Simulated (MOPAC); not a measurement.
# C4H10Hg (diethylmercury): AM1

Aim: a structure relaxation of C4H10Hg (diethylmercury). 

The results are computed with MOPAC 23.2.5.

7 further runs of the same task are left out: 1 that didn't finish, 6 set aside as unsound or not needed.

**What was measured.**

From CRC Handbook of Chemistry and Physics, for the gas at 298.15 K: heat of formation 18 kcal/mol.

How close the calculation comes is told below.

### Step 1. The system as given

C4H10Hg has 15 atoms, charge 0, and is taken as a singlet. SMILES: `C[CH2][Hg][CH2]C`. All atoms were displaced at random from a relaxed shape. The run starts from this shape.

Bond lengths: C1–C2 1.539 Å, C2–Hg3 2.103 Å, Hg3–C4 2.105 Å, C4–C5 1.514 Å, C1–H6 1.101 Å, C1–H7 1.069 Å, C1–H8 1.097 Å, C2–H9 1.096 Å, C2–H10 1.109 Å, C4–H11 1.115 Å, C4–H12 1.103 Å, C5–H13 1.112 Å, C5–H14 1.124 Å, C5–H15 1.091 Å. Some angles: C1–C2–Hg3 115.4°, C2–Hg3–C4 179.4°, Hg3–C4–C5 114.7°, C1–C2–H9 110.6°, C1–C2–H10 108.9°, Hg3–C2–H9 108.2°, Hg3–C2–H10 107.2°, C2–C1–H6 111.2°, C2–C1–H7 112.1°, C2–C1–H8 110.6°.

### Step 2. A structure relaxation at AM1

c4h10hg.mop

```
AM1 PRECISE CYCLES=300 GRADIENTS DISP CHARGE=0 GNORM=0.05 AUX(PRECISION=6) T=10M THREADS=1
C4H10Hg charge 0

C      0.393664     2.038591     1.936880
C      1.132109     0.696044     1.793422
Hg     0.509674    -0.506679     0.185022
C     -0.133908    -1.703069    -1.423540
C     -1.270357    -1.116340    -2.233973
H     -0.685218     1.884990     2.093679
H      0.753841     2.608651     2.766334
H      0.515607     2.644331     1.029971
H      1.045073     0.107742     2.713726
H      2.213870     0.894336     1.653877
H     -0.421190    -2.698636    -1.012835
H      0.731696    -1.923982    -2.069869
H     -0.995676    -0.151318    -2.714426
H     -1.575797    -1.818542    -3.057003
H     -2.173862    -0.958601    -1.642471
```

Started as:

```bash
$ mopac c4h10hg.mop
```

c4h10hg.out:

```text
MOPAC v23.2.5
AM1 CALCULATION RESULTS
[...]
 *  GNORM      - EXIT WHEN GRADIENT NORM DROPS BELOW 0.050
[...]
           Empirical Formula: C4 H10 Hg  =    15 atoms
      MOLECULAR POINT GROUP   :   C2v
[...]
 CYCLE:     1 TIME:   0.000 TIME LEFT: 10.00M  GRAD.:    96.414 HEAT:  24.04357
[...]
 CYCLE:    65 TIME:   0.000 TIME LEFT: 10.00M  GRAD.:     0.044 HEAT:  19.66540
[...]
     SCF FIELD WAS ACHIEVED
[...]
                              SUM =         19.66540 KCAL/MOL = FINAL HEAT OF FORMATION
          TOTAL ENERGY            =       -678.33038 EV
          ELECTRONIC ENERGY       =      -2396.41873 EV
          CORE-CORE REPULSION     =       1718.08835 EV
          COSMO AREA              =        146.33 SQUARE ANGSTROMS
          COSMO VOLUME            =        124.71 CUBIC ANGSTROMS
          GRADIENT NORM           =          0.04378          =       0.01130 PER ATOM
          IONIZATION POTENTIAL    =          8.767040 EV
          HOMO LUMO ENERGIES (EV) =         -8.767  0.310
          NO. OF FILLED LEVELS    =         14
          MOLECULAR WEIGHT        =        258.7130         POINT GROUP:  C2v
[...]
                             CARTESIAN COORDINATES
   1    C        0.436251206     1.982237234     1.956594320
   2    C        1.141370364     0.681807324     1.762077075
   3   Hg        0.455264065    -0.451332540     0.165234611
   4    C       -0.122528195    -1.702039973    -1.386075651
   5    C       -1.226713441    -1.171925622    -2.238097589
   6    H       -0.655934664     1.833754739     2.148724338
   7    H        0.856085344     2.534492909     2.837393581
   8    H        0.547217790     2.648238331     1.064444494
   9    H        1.025605602     0.019985902     2.651469793
  10    H        2.226872837     0.834327687     1.560342118
  11    H       -0.414684999    -2.656243598    -0.889560599
  12    H        0.804924545    -1.870110664    -1.980886673
  13    H       -0.937922268    -0.212650377    -2.736313545
[...]
              NET ATOMIC CHARGES AND DIPOLE CONTRIBUTIONS
  ATOM NO.   TYPE          CHARGE      No. of ELECS.   s-Pop       p-Pop
    1          C          -0.170157        4.1702     1.21343     2.95672
    2          C          -0.403564        4.4036     1.23877     3.16480
    3         Hg           0.509534        1.4905     1.04020     0.45027
    4          C          -0.403588        4.4036     1.23878     3.16481
    5          C          -0.170189        4.1702     1.21343     2.95676
    6          H           0.056931        0.9431     0.94307
    7          H           0.058287        0.9417     0.94171
    8          H           0.057049        0.9430     0.94295
    9          H           0.073313        0.9267     0.92669
   10          H           0.073374        0.9266     0.92663
   11          H           0.073345        0.9267     0.92665
   12          H           0.073401        0.9266     0.92660
[...]
 DIPOLE           X         Y         Z       TOTAL
 POINT-CHG.     0.016    -0.008    -0.001     0.018
 HYBRID         0.066    -0.067     0.025     0.097
 SUM            0.082    -0.075     0.024     0.114
[...]
 * JOB ENDED NORMALLY *
[...]
```

Run time: 0.16 s. Hardware: 1 thread of Intel Xeon 6975P-C (Granite Rapids), shared host.

Steps, from the record of the run:

| step | energy from the first frame kept (eV) | largest force (eV/Å) |
| --- | --- | --- |
| 0 | 0.0000 | 2.6090 |
| 3 | -0.1396 | 0.8739 |
| 6 | -0.1545 | 0.7696 |
| 9 | -0.1741 | 0.3332 |
| 12 | -0.1838 | 0.1345 |
| 15 | -0.1868 | 0.0952 |
| 18 | -0.1884 | 0.0482 |
| 21 | -0.1888 | 0.0194 |
| 24 | -0.1889 | 0.0069 |
| 27 | -0.1889 | 0.0129 |
| 30 | -0.1891 | 0.0191 |
| 33 | -0.1894 | 0.0204 |
| 36 | -0.1896 | 0.0170 |
| 39 | -0.1897 | 0.0053 |
| 42 | -0.1897 | 0.0107 |
| 45 | -0.1898 | 0.0093 |
| 48 | -0.1898 | 0.0026 |
| 51 | -0.1898 | 0.0011 |
| 54 | -0.1898 | 0.0020 |
| 57 | -0.1899 | 0.0021 |
| 60 | -0.1899 | 0.0013 |
| 63 | -0.1899 | 0.0018 |
| 64 | -0.1899 | 0.0013 |

After the run. Bond lengths: C1–C2 1.492 Å, C2–Hg3 2.075 Å, Hg3–C4 2.075 Å, C4–C5 1.492 Å, C1–H6 1.119 Å, C1–H7 1.121 Å, C1–H8 1.119 Å, C2–H9 1.115 Å, C2–H10 1.115 Å, C4–H11 1.115 Å, C4–H12 1.115 Å, C5–H13 1.119 Å, C5–H14 1.121 Å, C5–H15 1.119 Å. Some angles: C1–C2–Hg3 114.8°, C2–Hg3–C4 175.4°, Hg3–C4–C5 114.8°, C1–C2–H9 111.4°, C1–C2–H10 111.4°, Hg3–C2–H9 104.8°, Hg3–C2–H10 104.9°, C2–C1–H6 111.6°, C2–C1–H7 110.8°, C2–C1–H8 111.6°.

### Step 3. What came out

Level: AM1.

```
               quantity          value
total energy at the end   -24.92818 Eh
          dipole moment         0.11 D
            HOMO energy       -8.77 eV
            LUMO energy        0.31 eV
          HOMO–LUMO gap        9.08 eV
      heat of formation  19.7 kcal/mol
```

At the final geometry: Bond lengths: C1–C2 1.492 Å, C2–Hg3 2.075 Å, Hg3–C4 2.075 Å, C4–C5 1.492 Å, C1–H6 1.119 Å, C1–H7 1.121 Å, C1–H8 1.119 Å, C2–H9 1.115 Å, C2–H10 1.115 Å, C4–H11 1.115 Å, C4–H12 1.115 Å, C5–H13 1.119 Å, C5–H14 1.121 Å, C5–H15 1.119 Å. Some angles: C1–C2–Hg3 114.8°, C2–Hg3–C4 175.4°, Hg3–C4–C5 114.8°, C1–C2–H9 111.4°, C1–C2–H10 111.4°, Hg3–C2–H9 104.8°, Hg3–C2–H10 104.9°, C2–C1–H6 111.6°, C2–C1–H7 110.8°, C2–C1–H8 111.6°. The optimisation took 64 steps and changed the energy by -0.190 eV. The measured heat of formation at 298 K is 18.0 kcal/mol (CRC Handbook of Chemistry and Physics); the method is off by +1.7 kcal/mol.
